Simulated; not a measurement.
# SrCo2As2: a scan of the volume, part 4 of 4

Aim, for SrCo2As2: follow energy and moments against volume.

DFT PBE, scalar-relativistic, plane waves, PAW. The steps go on from the part before.

### 9 V/V0 = 1.1, start: ferromagnetic

input.yaml reads:

```yaml
crystal:
  lattice:
    - [-2.055019173, 2.055019173, 5.9091462859]
    - [2.055019173, -2.055019173, 5.9091462859]
    - [2.055019173, 2.055019173, -5.9091462859]
  atoms:
    - { symbol: Sr, position: [0.0, 0.0, 0.0] }
    - { symbol: Co, position: [0.75, 0.25, 0.5], spin: 3.0 }
    - { symbol: Co, position: [0.25, 0.75, 0.5], spin: 3.0 }
    - { symbol: As, position: [0.35135471, 0.35135471, 0.0] }
    - { symbol: As, position: [0.64864529, 0.64864529, 0.0] }
basis:
  ecutwfc: 420
kpoints:
  mp_grid: { grid: [12, 12, 12] }
hamiltonian:
  xc: pbe
scf:
  occupations: { method: gaussian, width: 0.1 }
  lower_state_search: "off"
output:
  forces: true
  stress: true
  eigenvalues: true
  populations: true
  write_density: true
  write_potential: true
  elf: true
  volumetric_format: npy
magnetization:
  spin_polarized: true
```

The run is started by

```sh
dft run input.yaml --threads 1 --pin off --max-ram 2560MiB --backend cpu --events-out ev --progress --plain --runs-dir out
```

What it wrote:

```text
Warning: RAYON_NUM_THREADS=1 ignored (pool sized by the plan → 1); use --threads N
Engine: dft, aarch64-unknown-linux-gnu
Pseudopotentials: kind: paw
Pseudopotential: Sr, paw, valence charge 10, recommended cutoff 420 eV (normal), Sr.paw
Pseudopotential: Co, paw, valence charge 17, recommended cutoff 420 eV (normal), Co.paw
Pseudopotential: As, paw, valence charge 15, recommended cutoff 420 eV (normal), As.paw
Functional definition: PBE
  parameter kappa = 0.804
  parameter beta = 0.06672455060314922
  exchange = pbe_x(kappa = kappa, mu = beta*pi^2/3)
  correlation = pbe_c(beta = beta)
Crystal: 5 atoms, lattice volume = 99.820 Å³
Basis set: ecut = 420 eV, 1943 PW (Γ), exchange–correlation on 90×90×90 points (8 copies of the dense FFT grid, shifted against one another)
Bands: 48, of which v1, the nominal top of the filled ones, is band 37 counted from 1 (36 counted from 0)
Symmetry: 16 space group operations
Space group: I4/mmm (ITA 139), of the structure as read, at distance tolerance 4.6e-5 Å
Magnetic group: BNS 139.531 (UNI 1191), of the structure as read, at distance tolerance 4.6e-5 Å
k-points: 163 of 1728
Non-local potential: Sr, projectors of the file, l = 0: 3, l = 1: 2, l = 2: 2
Non-local potential: Co, projectors of the file, l = 0: 3, l = 1: 2, l = 2: 3, l = 3: 1
Non-local potential: As, projectors of the file, l = 0: 2, l = 1: 2, l = 2: 3, l = 3: 1
PAW form: soft (Blöchl's): semilocal exchange-correlation on the pseudo side does not see the compensation charge
PAW one-centre angular grid: Sr, 110 points (default); XC on 64 Gauss nodes
PAW one-centre angular grid: Co, 590 points (default); XC on 64 Gauss nodes
PAW one-centre angular grid: As, 590 points (default); XC on 64 Gauss nodes
Initial density: superposition of atomic densities (chi_scale 0.1, normalization cell, long waves kept (reshape's long-wave potential 0.02 eV rms))
Starting moments: Σ|m| = 6 μB on 2 of 5 sites
Initial wavefunctions: pseudopotential atomic-orbital guess
Functional: x = pbe(κ = 0.804, μ = 0.2195149727645171), c = pbe(β = 0.06672455060314922)
SCF iter   1: F=—  HF=-23510.904139 eV  |F-HF|=—  |Δ(HF+E_count)|=         —  Δρ=8.56e-2 (↑8.56e-2 ↓3.45e-2)  dr2=3.06e0  dr2_m=3.01e0  M=3.798 μB ∫|m|=4.153 μB  β_m=0.30  ethr=3.10e-3  ⟨swp⟩=7.7  Hψ=68508  notcnv=0
preconditioner: auto → Kerker (q_TF=auto, 2.596 Å⁻¹)  [metal: Δε(μ)=0.006 eV  Ē_g=9.634 eV  σ=0.100 eV  W_gap=0.03  n_scr=32 (ndim 8)  ℏωp=22.3 eV  f_vac=0.000  D(μ)=6.37/eV (n_scr^D=62)]
spin=Collinear: Kerker preconditioning applied to the charge; magnetization (m = ρ↑ − ρ↓) channel mixes plain (no charge-response kernel on spin).
SCF iter   2: F=—  HF=-23510.676422 eV  |F-HF|=—  |Δ(HF+E_count)|=   2.28e-1  Δρ=9.07e-2 (↑6.70e-2 ↓9.07e-2)  dr2=1.12e0  dr2_m=5.57e0  M=3.129 μB ∫|m|=3.542 μB  β_m=0.30  ethr=3.10e-3  ⟨swp⟩=2.0  Hψ=23143  notcnv=0  defer=1201
Mixer restart at iter 2: flushing history
spin-set hold released at iteration 2 (the charge has settled, or the pull on large starting moments outlasts its swing): the magnetisation degrees of freedom join the quasi-Newton model from the next iteration; the mixer history was flushed
SCF iter   3: F=—  HF=-23510.933894 eV  |F-HF|=—  |Δ(HF+E_count)|=   2.57e-1  Δρ=6.25e-2 (↑6.25e-2 ↓5.31e-2)  dr2=3.82e-1  dr2_m=2.98e0  M=3.110 μB ∫|m|=3.509 μB  β_m=0.62  ethr=1.51e-3  ⟨swp⟩=2.0  Hψ=19880  notcnv=0  defer=1225
SCF iter   4: F=—  HF=-23513.070685 eV  |F-HF|=—  |Δ(HF+E_count)|=    2.14e0  Δρ=1.30e-1 (↑2.40e-2 ↓1.30e-1)  dr2=1.76e1  dr2_m=2.77e0  M=1.716 μB ∫|m|=2.008 μB  β_m=0.29  ethr=5.16e-4  ⟨swp⟩=3.4  Hψ=34657  notcnv=0  defer=1335  recentre
SCF iter   5: F=—  HF=-23511.464974 eV  |F-HF|=—  |Δ(HF+E_count)|=    1.61e0  Δρ=3.34e-2 (↑3.31e-2 ↓3.34e-2)  dr2=8.81e-2  dr2_m=9.97e-1  M=2.105 μB ∫|m|=2.489 μB  β_m=0.63  ethr=5.16e-4  ⟨swp⟩=3.1  Hψ=35049  notcnv=0  defer=1224
SCF iter   6: F=—  HF=-23511.665175 eV  |F-HF|=—  |Δ(HF+E_count)|=   2.00e-1  Δρ=4.72e-3 (↑3.92e-3 ↓4.72e-3)  dr2=5.63e-2  dr2_m=6.04e-3  M=1.214 μB ∫|m|=1.408 μB  β_m=0.71  ethr=1.19e-4  ⟨swp⟩=2.7  Hψ=32564  notcnv=0  defer=1397
SCF iter   7: F=—  HF=-23511.677647 eV  |F-HF|=—  |Δ(HF+E_count)|=   1.25e-2  Δρ=5.53e-3 (↑5.53e-3 ↓3.00e-3)  dr2=5.15e-2  dr2_m=1.99e-3  M=1.287 μB ∫|m|=1.460 μB  β_m=0.86  ethr=7.61e-5  ⟨swp⟩=2.0  Hψ=19904  notcnv=0  defer=1397
SCF iter   8: F=—  HF=-23511.673350 eV  |F-HF|=—  |Δ(HF+E_count)|=   4.30e-3  Δρ=1.44e-3 (↑1.44e-3 ↓6.72e-4)  dr2=2.20e-3  dr2_m=8.15e-4  M=1.231 μB ∫|m|=1.361 μB  β_m=0.86  ethr=6.95e-5  ⟨swp⟩=2.0  Hψ=18104  notcnv=0  defer=1397
SCF iter   9: F=—  HF=-23511.674079 eV  |F-HF|=—  |Δ(HF+E_count)|=   7.29e-4  Δρ=1.60e-3 (↑1.15e-3 ↓1.60e-3)  dr2=7.66e-3  dr2_m=5.64e-5  M=1.258 μB ∫|m|=1.396 μB  β_m=0.86  ethr=2.97e-6  ⟨swp⟩=2.5  Hψ=26772  notcnv=0  defer=1397
SCF iter  10: F=—  HF=-23511.673498 eV  |F-HF|=—  |Δ(HF+E_count)|=   5.81e-4  Δρ=1.18e-3 (↑1.75e-4 ↓1.18e-3)  dr2=1.73e-3  dr2_m=3.43e-4  M=1.268 μB ∫|m|=1.410 μB  β_m=0.73  ethr=2.97e-6  ⟨swp⟩=1.5  Hψ=15502  notcnv=0  defer=1397
SCF iter  11: F=—  HF=-23511.673401 eV  |F-HF|=—  |Δ(HF+E_count)|=   9.70e-5  Δρ=3.53e-4 (↑3.51e-4 ↓3.53e-4)  dr2=4.27e-5  dr2_m=1.10e-4  M=1.262 μB ∫|m|=1.403 μB  β_m=0.86  ethr=2.34e-6  ⟨swp⟩=1.5  Hψ=14641  notcnv=0  defer=1397
SCF iter  12: F=—  HF=-23511.673500 eV  |F-HF|=—  |Δ(HF+E_count)|=   9.95e-5  Δρ=1.29e-4 (↑9.21e-5 ↓1.29e-4)  dr2=4.31e-5  dr2_m=3.65e-7  M=1.252 μB ∫|m|=1.392 μB  β_m=0.92  ethr=5.78e-8  ⟨swp⟩=2.1  Hψ=24449  notcnv=0  defer=1397
SCF iter  13: F=—  HF=-23511.673497 eV  |F-HF|=—  |Δ(HF+E_count)|=   3.15e-6  Δρ=9.12e-6 (↑8.23e-6 ↓9.12e-6)  dr2=5.74e-7  dr2_m=3.45e-9  M=1.253 μB ∫|m|=1.392 μB  β_m=0.96  ethr=5.78e-8  ⟨swp⟩=1.8  Hψ=15483  notcnv=0  defer=1397
SCF iter  14: F=-23511.673497 eV  HF=-23511.673497 eV  |F-HF|=7.65e-9  |Δ(HF+E_count)|=   2.16e-8  Δρ=3.68e-6 (↑2.33e-6 ↓3.68e-6)  dr2=5.06e-8  dr2_m=1.59e-9  M=1.253 μB ∫|m|=1.392 μB  ethr=1.35e-10  ⟨swp⟩=14.1  Hψ=120019  notcnv=0
SCF 1 converged in 14 iterations: F = -23511.673497 eV  dr2 = 5.06e-8
SCF converged after 14 iterations
Magnetization: 1.2528 μB (37.6264 up, 36.3736 down)
Absolute magnetization: 1.3933 μB (∫|ρ↑−ρ↓|, with the PAW one-centre terms)
Spin contamination: 0.0362 ħ² per cell (⟨S²⟩ above its minimum at these occupations)
Per-site moments (μB) at R_I (Å): [(0.010546630829769596, 1.4008198933965579), (0.6249684155677393, 0.981188592310469), (0.6249684155677392, 0.981188592310469), (-0.0032778925364568214, 0.9811885923104693), (-0.0032778925364567663, 0.981188592310469)]
Free energy (F): -23511.673497 eV
Harris-Foulkes:  -23511.673497 eV  (|F-HF|=7.65e-9)
Internal energy: -23511.657637 eV  (E = F + TS)
E sigma→0 (E₀):  -23511.665567 eV
Entropy (-TS):   -0.015861 eV (-3.172 meV/atom)
Fermi energy:    11.557213 eV
--- Per-component energies (eV) ---
  E_band       = -1214.347750
  E_kinetic    = 1356.797849
  E_local      = -13430.733874  (includes V_loc(G=0)·N_el)
  E_nonlocal   = -219.094086
  E_hartree    = 6187.947212
  E_xc         = -647.686910
  E_vxc        = -728.349904  (∫ρ·V_xc dr)
  E_paw        = -9403.903813  (= ΣΔE_a)
  E_vpaw       = -568.859395  (= ΣTr[D̂ρ^β])
  E_aug_tail   = 0.000132  (compensation charges beyond the density's cutoff)
  E_ewald      = -7354.984146
  E_smearing   = -0.015861  (= −TS)
  E_closure    = -0.000000  (closes the sum)
  Σ components = -23511.673497   (vs F -23511.673497, Δ=0.00e0)
--- Forces (eV/Å), atoms counted from 1 ---
  atom   1  Sr     0.00000000    -0.00000000    -0.00000000
  atom   2  Co    -0.00000000     0.00000000     0.00000000
  atom   3  Co     0.00000000     0.00000000    -0.00000000
  atom   4  As    -0.00000000    -0.00000000    -0.30625277
  atom   5  As     0.00000000    -0.00000000     0.30625277
  max |Σ_I F_I| component: 1.11e-16 eV/Å
--- Stress (GPa, compression-positive) ---
       -6.632771      -0.000000      -0.000000
       -0.000000      -6.632771      -0.000000
       -0.000000      -0.000000      -5.014003
  P = ⅓ Tr σ = -6.0932 GPa (-60.932 kbar)
--- Band table (eV; the first three rows and the last of 326) ---
  k-point 0 ↑: bands = ["-83.4586", "-83.4541", "-46.8986", "-46.8986", "-46.8692", "-46.8692", "-46.5330", "-46.5271", "-24.2262", "-24.0404", "-24.0404", "-24.0398", "-24.0398", "-24.0362", "-24.0339", "-24.0263", "-24.0249", "-24.0142", "-24.0125", "-6.2173", "-6.2093", "-6.2093", "-0.8448", "0.9604", "6.3700", "8.0410", "8.1653", "8.1653", "8.5748", "8.5748", "8.6767", "10.1935", "10.3761", "10.5117", "10.6857", "10.7758", "10.7758", "12.4457", "13.2725", "13.2725", "13.5578", "14.4332", "15.1174", "15.5480", "16.1456", "16.2436", "16.8226", "16.8226"]
  k-point 1 ↑: bands = ["-83.4584", "-83.4542", "-46.8988", "-46.8965", "-46.8714", "-46.8690", "-46.5328", "-46.5273", "-24.2253", "-24.0405", "-24.0403", "-24.0398", "-24.0397", "-24.0362", "-24.0339", "-24.0262", "-24.0249", "-24.0142", "-24.0126", "-6.2242", "-6.2194", "-6.2127", "-0.7549", "0.9487", "6.4689", "7.9643", "8.0831", "8.1778", "8.3189", "8.5995", "8.7489", "10.1766", "10.3828", "10.4562", "10.4894", "10.6922", "10.9399", "12.1595", "12.6096", "13.7147", "14.2643", "14.2783", "15.5756", "15.6169", "16.1476", "16.4069", "16.7650", "17.0911"]
  k-point 2 ↑: bands = ["-83.4580", "-83.4546", "-46.8995", "-46.8906", "-46.8774", "-46.8686", "-46.5323", "-46.5278", "-24.2227", "-24.0408", "-24.0402", "-24.0399", "-24.0398", "-24.0362", "-24.0338", "-24.0258", "-24.0247", "-24.0139", "-24.0128", "-6.2613", "-6.2471", "-6.2006", "-0.5068", "0.9226", "6.6658", "7.6066", "7.7226", "8.2050", "8.2125", "8.6469", "8.8837", "10.0988", "10.3254", "10.3413", "10.3606", "10.4886", "11.0389", "11.7711", "12.0669", "13.9405", "14.5038", "14.7765", "15.4896", "16.0886", "16.5155", "16.5590", "16.8233", "17.5479"]
  k-point 162 ↓: bands = ["-82.7217", "-82.7170", "-46.1051", "-46.1051", "-46.0748", "-46.0748", "-45.9631", "-45.9569", "-24.2208", "-24.0422", "-24.0422", "-24.0400", "-24.0400", "-24.0387", "-24.0354", "-24.0250", "-24.0234", "-24.0141", "-24.0125", "-6.2351", "-6.1991", "-6.1991", "-0.4588", "0.4233", "7.0050", "8.1896", "8.3591", "8.3591", "8.6439", "8.6439", "9.6067", "10.4595", "10.8974", "11.2733", "11.2733", "11.5614", "11.7316", "11.8728", "13.0312", "13.7396", "13.7396", "13.9382", "16.2340", "16.4343", "16.4841", "16.6090", "16.6384", "16.6384"]
--- Löwdin populations: 5 sites ---
  site symbol       q [e]    m [muB]
     0     Sr      8.4289     0.0039
     1     Co     16.6162     0.6178
     2     Co     16.6162     0.6178
     3     As     15.7589     0.0212
     4     As     15.7589     0.0212
  spilling = 0.011092 (of n_electrons = 74.000000)
```

Run time: 2.2 min. Hardware: 1 thread of Arm Neoverse V2, shared host; peak memory 1.1 GiB.

By site:

| atom | moment in the atom's sphere (μB) | Löwdin electrons |
| --- | --- | --- |
| Sr1 | 0.01 | 8.43 |
| Co2 | 0.62 | 16.62 |
| Co3 | 0.62 | 16.62 |
| As4 | 0.00 | 15.76 |
| As5 | 0.00 | 15.76 |

The Löwdin counts miss 0.82 of the 74 electrons, which the atomic orbitals do not span, so they are no charges.

Axes a, b and c in the maps are those of this run's conventional cell (a, b, c = 4.110, 4.110, 11.818 Å).

Density in a lattice plane of the grid's cell (edges 4.11 and 11.82 Å, at 0.000 of the third edge), which holds Sr and Co and As.

Ten even steps from ' ' (0.03 e/Å³) to '@' (50.81 e/Å³):
```
                
                
                
                
      ..@@..    
                
**..          ..
                
                
                
                
                
**..          ..
                
      ..@@..    
                
                
                
                
                
```
Columns run along the first of these edges and rows up along the second, over one cell in 8 and 20 even steps from the bottom left corner. Atoms in the plane (fractional): Sr at (0.00, 0.00), Co at (0.50, 0.75), Co at (0.50, 0.25), As at (0.00, 0.35), As at (0.00, 0.65).

ELF in the same plane.

Values, 12 rows by 6 columns:
```
0.75 0.31 0.07 0.20 0.07 0.31
0.08 0.15 0.17 0.16 0.17 0.15
0.47 0.38 0.33 0.98 0.33 0.38
0.18 0.56 0.35 0.16 0.35 0.56
0.67 0.70 0.47 0.20 0.47 0.70
0.22 0.19 0.09 0.04 0.09 0.19
0.67 0.70 0.47 0.20 0.47 0.70
0.18 0.56 0.35 0.16 0.35 0.56
0.47 0.38 0.33 0.98 0.33 0.38
0.08 0.15 0.17 0.16 0.17 0.15
0.75 0.31 0.07 0.20 0.07 0.31
0.00 0.84 0.13 0.04 0.13 0.84
```
Columns run along the first of these edges and rows up along the second, over one cell in 6 and 12 even steps from the bottom left corner. Atoms in the plane (fractional): Sr at (0.00, 0.00), Co at (0.50, 0.75), Co at (0.50, 0.25), As at (0.00, 0.35), As at (0.00, 0.65).

Both are smooth fields of the valence electrons: close to the nuclei they are not physical.

Spin density (up less down) in a lattice plane of the grid's cell (edges 4.11 and 11.82 Å, at 0.000 of the third edge), which holds Sr and Co and As.

Ten even steps from '0' (0.00 e/Å³) to '9' (2.32 e/Å³):
```
00000000
00000000
00000000
00000000
00019100
00000000
00000000
00000000
00000000
00000000
00000000
00000000
00000000
00000000
00019100
00000000
00000000
00000000
00000000
00000000
```
Columns run along the first of these edges and rows up along the second, over one cell in 8 and 20 even steps from the bottom left corner. Atoms in the plane (fractional): Sr at (0.00, 0.00), Co at (0.50, 0.75), Co at (0.50, 0.25), As at (0.00, 0.35), As at (0.00, 0.65).

Maxima of ELF outside the ion cores: 0.71 beside As, off the lines to its neighbours, 1.1 Å from As.

Read-out: -4702.3331 eV/atom at zero smearing, pressure -6.09 GPa, largest force 0.306 eV/Å and no gap on the mesh. Site moments in spheres: Co +0.62 (×2) μB; cell moment 1.25 μB.

### 10 V/V0 = 1.18, start: ferromagnetic

input.yaml, as its differences from that of step 9:

```diff
@@ -2,5 +2,5 @@
   lattice:
-    - [-2.055019173, 2.055019173, 5.9091462859]
-    - [2.055019173, -2.055019173, 5.9091462859]
-    - [2.055019173, 2.055019173, -5.9091462859]
+    - [-2.1036766454, 2.1036766454, 6.0490593951]
+    - [2.1036766454, -2.1036766454, 6.0490593951]
+    - [2.1036766454, 2.1036766454, -6.0490593951]
   atoms:
@@ -25,6 +25,2 @@
   populations: true
-  write_density: true
-  write_potential: true
-  elf: true
-  volumetric_format: npy
 magnetization:
```

The run is started by

```sh
dft run input.yaml --threads 1 --pin off --max-ram 2560MiB --backend cpu --events-out ev --progress --plain --runs-dir out
```

What it wrote:

```text
[... 50 lines left out ...]
SCF 1 converged in 16 iterations: F = -23511.300200 eV  dr2 = 7.32e-9
SCF converged after 16 iterations
Magnetization: 1.3556 μB (37.6778 up, 36.3222 down)
Absolute magnetization: 1.5222 μB (∫|ρ↑−ρ↓|, with the PAW one-centre terms)
Spin contamination: 0.0415 ħ² per cell (⟨S²⟩ above its minimum at these occupations)
Per-site moments (μB) at R_I (Å): [(0.009713839313343924, 1.4339876400401927), (0.6860458037758987, 1.00442056866471), (0.6860458037758989, 1.00442056866471), (-0.0068762290914814485, 1.0044205686647103), (-0.006876229091481552, 1.00442056866471)]
Free energy (F): -23511.300200 eV
Harris-Foulkes:  -23511.300200 eV  (|F-HF|=1.58e-9)
Internal energy: -23511.283645 eV  (E = F + TS)
E sigma→0 (E₀):  -23511.291922 eV
Entropy (-TS):   -0.016555 eV (-3.311 meV/atom)
Fermi energy:    10.555662 eV
--- Per-component energies (eV) ---
  E_band       = -1281.815109
  E_kinetic    = 1350.413459
  E_local      = -13698.975242  (includes V_loc(G=0)·N_el)
  E_nonlocal   = -218.212075
  E_hartree    = 6289.154857
  E_xc         = -644.917185
  E_vxc        = -724.580726  (∫ρ·V_xc dr)
  E_paw        = -9403.882262  (= ΣΔE_a)
  E_vpaw       = -568.764080  (= ΣTr[D̂ρ^β])
  E_aug_tail   = 0.000154  (compensation charges beyond the density's cutoff)
  E_ewald      = -7184.865351
  E_smearing   = -0.016555  (= −TS)
  E_closure    = 0.000000  (closes the sum)
  Σ components = -23511.300200   (vs F -23511.300200, Δ=0.00e0)
--- Forces (eV/Å), atoms counted from 1 ---
  atom   1  Sr    -0.00000000     0.00000000     0.00000000
  atom   2  Co    -0.00000000     0.00000000     0.00000000
  atom   3  Co    -0.00000000     0.00000000     0.00000000
  atom   4  As     0.00000000    -0.00000000    -0.77024816
  atom   5  As     0.00000000    -0.00000000     0.77024816
  max |Σ_I F_I| component: 2.22e-16 eV/Å
--- Stress (GPa, compression-positive) ---
      -10.806845      -0.000000      -0.000000
       -0.000000     -10.806845       0.000000
        0.000000       0.000000      -8.636377
  P = ⅓ Tr σ = -10.0834 GPa (-100.834 kbar)
--- Band table (eV; the first three rows and the last of 326) ---
  k-point 0 ↑: bands = ["-84.3962", "-84.3931", "-47.8312", "-47.8312", "-47.8094", "-47.8094", "-47.4628", "-47.4585", "-25.4319", "-24.9873", "-24.9873", "-24.9868", "-24.9868", "-24.9841", "-24.9824", "-24.9743", "-24.9733", "-24.9645", "-24.9633", "-7.4036", "-7.4036", "-7.3862", "-1.4687", "0.1308", "5.6938", "7.2943", "7.4035", "7.4035", "7.7580", "7.7580", "7.8923", "9.2884", "9.4560", "9.5623", "9.6715", "9.8368", "9.8368", "11.5354", "12.1060", "12.1060", "12.1489", "13.1261", "13.8914", "14.3041", "14.9092", "15.0451", "15.5801", "15.5801"]
  k-point 1 ↑: bands = ["-84.3961", "-84.3932", "-47.8314", "-47.8296", "-47.8110", "-47.8093", "-47.4627", "-47.4587", "-25.4312", "-24.9874", "-24.9872", "-24.9868", "-24.9868", "-24.9841", "-24.9824", "-24.9742", "-24.9733", "-24.9645", "-24.9633", "-7.4143", "-7.4114", "-7.3830", "-1.3898", "0.1220", "5.7833", "7.2081", "7.3294", "7.4122", "7.5169", "7.7811", "7.9577", "9.2732", "9.4608", "9.5134", "9.5287", "9.7574", "9.9458", "11.1938", "11.4252", "12.5876", "12.9347", "12.9944", "14.3296", "14.3655", "14.9007", "15.1769", "15.5258", "15.8083"]
  k-point 2 ↑: bands = ["-84.3958", "-84.3935", "-47.8318", "-47.8253", "-47.8155", "-47.8089", "-47.4623", "-47.4590", "-25.4291", "-24.9876", "-24.9871", "-24.9871", "-24.9869", "-24.9841", "-24.9823", "-24.9739", "-24.9732", "-24.9644", "-24.9635", "-7.4413", "-7.4325", "-7.3746", "-1.1712", "0.1023", "5.9572", "6.8638", "6.9548", "7.4309", "7.4360", "7.8300", "8.0810", "9.1994", "9.3982", "9.4071", "9.4387", "9.5651", "10.0211", "10.7846", "10.9607", "12.7210", "13.3575", "13.4879", "14.2621", "14.8036", "15.2594", "15.3009", "15.5419", "16.2395"]
  k-point 162 ↓: bands = ["-83.5934", "-83.5904", "-46.9707", "-46.9707", "-46.9480", "-46.9480", "-46.8330", "-46.8285", "-25.4272", "-24.9896", "-24.9896", "-24.9879", "-24.9879", "-24.9873", "-24.9847", "-24.9736", "-24.9725", "-24.9649", "-24.9638", "-7.3972", "-7.3942", "-7.3942", "-1.1425", "-0.3392", "6.3348", "7.3881", "7.6315", "7.6315", "7.8168", "7.8168", "8.8894", "9.6354", "9.9986", "10.3625", "10.3625", "10.6433", "10.6720", "10.9272", "12.0321", "12.5933", "12.5933", "12.7004", "15.0176", "15.0447", "15.0707", "15.3848", "15.3848", "15.5307"]
--- Löwdin populations: 5 sites ---
  site symbol       q [e]    m [muB]
     0     Sr      8.4397     0.0038
     1     Co     16.5990     0.6786
     2     Co     16.5990     0.6786
     3     As     15.7853     0.0140
     4     As     15.7853     0.0140
  spilling = 0.010697 (of n_electrons = 74.000000)
```

It took 2.4 min on 1 thread of Arm Neoverse V2, shared host; peak memory 1.1 GiB.

Read-out: -4702.2584 eV/atom at zero smearing, pressure -10.08 GPa, largest force 0.770 eV/Å and no gap on the mesh. Site moments in spheres: Co +0.69 (×2) μB; cell moment 1.36 μB.

### 11 The sweep of the volume side by side

The cell is scaled evenly at fixed fractional positions; V0 is the volume of the base cell. Start: ferromagnetic. Site moments are spin moments in atom-centred spheres that scale with the neighbour distance.

| V/V0 | energy above the lowest (meV/atom) | pressure (GPa) | cell moment (μB) | site moments (μB) |
| --- | --- | --- | --- | --- |
| 0.80 | 412 | 41.3 | 0.88 | Co +0.41 (×2) |
| 0.86 | 191 | 24.7 | 0.96 | Co +0.46 (×2) |
| 0.92 | 65.1 | 12.9 | 1.03 | Co +0.50 (×2) |
| 0.96 | 20.7 | 6.9 | 1.08 | Co +0.53 (×2) |
| 1.00 | 0.65 | 2.1 | 1.13 | Co +0.55 (×2) |
| 1.04 | 0.00 | -1.7 | 1.18 | Co +0.58 (×2) |
| 1.10 | 27.4 | -6.1 | 1.25 | Co +0.62 (×2) |
| 1.18 | 102 | -10.1 | 1.36 | Co +0.69 (×2) |

### 12 Outcome

This closing draws on all 4 parts.

```
                           quantity        value
lowest point, start “ferromagnetic”  V/V0 = 1.04
```

What this shows: For the start “ferromagnetic” the lowest point lies at V/V0 = 1.04. The pressure passes through zero near V/V0 = 1.022, about 18.55 Å³/atom. The largest site moment goes from 0.41 μB at the smallest volume to 0.69 μB at the largest, growing as the bands narrow. The listed cell is far from this method's equilibrium (2.1 GPa, forces up to 0.55 eV/Å), so its values are not those of the relaxed crystal.
